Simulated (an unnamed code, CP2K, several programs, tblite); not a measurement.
Energy against volume for a 2-atom cell of SbAs started from a crystallographic database, at fixed shape and fractional coordinates, computed by several methods (PBE and r2SCAN, where shown, with plane waves in the unnamed code); the cell shown is that of r2SCAN. With free coordinates or axes held, a curve is too stiff, and on another method's shape its minimum isn't the method's own volume. It is trigonal, R-3m (No. 166); a = 4.086 Å, c = 10.150 Å in the conventional setting, 24.46 Å³ an atom. Sb is surrounded by 6 As at 2.90 Å; As is surrounded by 6 Sb at 2.90 Å. Spin-unpolarised throughout; all numbers are computed. Energies count from each curve's lowest point; fits are third-order Birch-Murnaghan.

```yaml
crystal:
  lattice:
    - [2.04309, 1.17958, 3.38331]
    - [-2.04309, 1.17958, 3.38331]
    - [0.00000, -2.35916, 3.38331]
  atoms:
    - { symbol: Sb, position: [0.50000, 0.50000, 0.50000] }
    - { symbol: As, position: [0.00000, 0.00000, 0.00000] }
```

light PBE (260 eV, its own mesh), on the shape of the cell shown:
```csv
V (Å³/atom),E (meV/atom)
22.504,72.72
23.483,28.55
24.461,0.00
25.440,16.18
26.418,18.75
27.397,41.19
```
The points scatter about a smooth fit, as a low cutoff and a light mesh can make them, so no fit is quoted.

GFN1-xTB (tblite), on the shape of the cell shown, as a cluster of 54 atoms at the zone centre:
```tsv
V (Å³/atom)	E (meV/atom)
21.526	0.00
22.994	59.22
24.461	145.75
25.929	268.56
27.397	417.75
```
The lowest point is an end point, so the minimum isn't bracketed.

PBE/SZV (CP2K), on the shape of the cell shown:
```tsv
V (Å³/atom)	E (meV/atom)
21.526	285.65
22.994	130.90
24.461	40.55
25.929	0.51
27.397	0.00
```
The lowest point is an end point, so the minimum isn't bracketed.

Q: GFN2-xTB (tblite), on the shape of the cell shown, as a cluster of 54 atoms at the zone centre, gives
```csv
V (Å³/atom),E (meV/atom)
21.526,47.80
22.994,0.00
24.461,1.36
25.929,37.41
27.397,95.79
```
What equilibrium volume and bulk modulus follow?

A: V₀ = 23.64 Å³ an atom and B₀ = 73 GPa.

r2SCAN, on the shape of its own relaxed cell:
```csv
V (Å³/atom),E (meV/atom)
22.994,22.69
23.727,5.26
24.461,0.00
25.195,4.76
25.929,17.82
```
V₀ = 24.46 Å³ an atom and B₀ = 73 GPa.

Wall-clock times, where recorded: PBE single point in the unnamed code (6 runs, 2 atoms), 0.72 to 0.97 s each on 2 threads; r2SCAN single point in the unnamed code (5 runs, 2 atoms), 4.3 to 5.2 s each on 2 threads. They ran on Arm Neoverse N1. The times give a sense of scale, and aren't a controlled comparison. The hosts were shared, so the times are rough. The unnamed code was a development build.
